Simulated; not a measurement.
# TiHO+ (quintet): inputs that go wrong

2 inputs are run for TiHO+ (quintet) as typed; the log has to tell whether the result can be used and what must change.

Method: the settings change from run to run; program: unnamed code, Gaussian basis.

23 further runs of the same task are left out: 7 for a known fault of the program, 6 that didn't finish, 10 set aside as unsound or not needed.

**1. What is computed**

The geometry is a PBE0/def2-TZVP stationary point (not a proven minimum) of the parent state, kept for this charge and spin.

3 atoms, charge 1, spin multiplicity 5.

Atoms are counted from 1 here; the program's logs count them from 0.

Bond lengths: Ti1–O2 1.725 Å, O2–H3 0.963 Å. Angles: Ti1–O2–H3 180.0°.

**2. Attempt 1**

in.yaml

```yaml
crystal:
  periodic: [false, false, false]
  atoms:
    - {symbol: Ti, position_ang: [0.000000, 0.000000, 1.470824]}
    - {symbol: O, position_ang: [0.000000, 0.000000, -0.253684]}
    - {symbol: H, position_ang: [0.000000, 0.000000, -1.217140]}
basis:
  gaussian: {orbitals: def2-SVPD}
total_charge: 1
magnetization: {spin_polarized: false, initial_magnetization: 4}
correlation: {active_space: {window: {electrons: 6, orbitals: 6}, places: [1, 2]}}
```

Started as:

```
> dft run in.yaml --threads 1 --pin off --events-out ev --progress --plain --max-ram 2393MiB
```

The log of the run:

```text
Error: invalid value for `correlation.active_space`: name one of window, places and ras
```

Run time: 0.03 s. Hardware: 1 thread of Arm Neoverse V2, shared host.

**Diagnosis.** The run was refused. The active space is defined twice. Cure: keep one definition.

**3. Attempt 2**

in.yaml

```yaml
crystal:
  periodic: [false, false, false]
  atoms:
    - {symbol: Ti, position_ang: [0.000000, 0.000000, 1.470824]}
    - {symbol: O, position_ang: [0.000000, 0.000000, -0.253684]}
    - {symbol: H, position_ang: [0.000000, 0.000000, -1.217140]}
basis:
  gaussian: {orbitals: STO-3G}
total_charge: 1
magnetization: {spin_polarized: false, initial_magnetization: 4}
correlation: {active_space: {ras: {orbitals: [7, 4, 7], electrons: 15, max_holes: 2, max_particles: 2}, fixed_orbitals: true}}
accuracy: high
```

Same command.

The log of the run:

```text
Functional definition: HF
  name "HF"
  cite "Fock, Z. Phys. 61, 126 (1930) doi:10.1007/BF01340294"
  parent pbe
  exchange = exact_x
  correlation = 0
471 factors; integrals over basis functions are off by at most 3.7e-9 eV
mean field evaluation 1: about -24865.2960 eV, gradient 1.3e1 eV
mean field evaluation 2: about -24865.3392 eV, gradient 1.3e1 eV
mean field evaluation 4: about -24866.0249 eV, gradient 6.5e-1 eV
mean field evaluation 8: about -24866.0325 eV, gradient 1.0e-1 eV
mean field evaluation 16: about -24866.2622 eV, gradient 8.8e-2 eV
mean field evaluation 32: about -24866.4214 eV, gradient 1.5e0 eV
mean field evaluation 64: about -24866.4592 eV, gradient 3.9e-2 eV
mean field evaluation 96: about -24866.2570 eV, gradient 6.5e-9 eV
mean field evaluation 128: about -24866.2639 eV, gradient 1.6e-1 eV
mean field evaluation 160: about -24866.4629 eV, gradient 1.2e-1 eV
mean field evaluation 192: about -24866.4619 eV, gradient 1.5e-1 eV
mean field evaluation 224: about -24866.4531 eV, gradient 3.7e-1 eV
mean field evaluation 256: about -24866.4634 eV, gradient 1.8e-7 eV
mean field evaluation 288: about -24866.3330 eV, gradient 4.1e-4 eV
mean field evaluation 320: about -24866.2375 eV, gradient 1.8e0 eV
mean field evaluation 352: about -24866.4117 eV, gradient 1.3e-7 eV
mean field evaluation 384: about -24866.0203 eV, gradient 3.6e-8 eV
mean field evaluation 416: about -24866.4631 eV, gradient 7.8e-2 eV
mean field -24866.46345581 eV, -913.8256769068 hartree, gradient 8.7e-12 eV, S^2 6.000000; 25 other end points of the search recorded, 0 dependent functions left out
reference -24866.46345581 eV, -913.8256769068 hartree; 17, 13 occupied and 7, 11 virtual orbitals, 471 factors
Error: 15 electrons in 18 orbitals form no window around the highest filled level of the reference
```

Run time: 3.3 s. Hardware: 1 thread of Arm Neoverse V2, shared host.

Diagnosis: The run stopped with an error. The electron count of the restricted space is wrong. Cure: count the correlated electrons again.

**4. Summary**

```csv
attempt,level,ended,cause,time
1,"CASSCF(6,6)/def2-SVPD",refused,the active space is defined twice,0.03 s
2,CISD/STO-3G,stopped by an error,the electron count of the restricted space is wrong,3.3 s
```

1 refused, 1 stopped by an error.
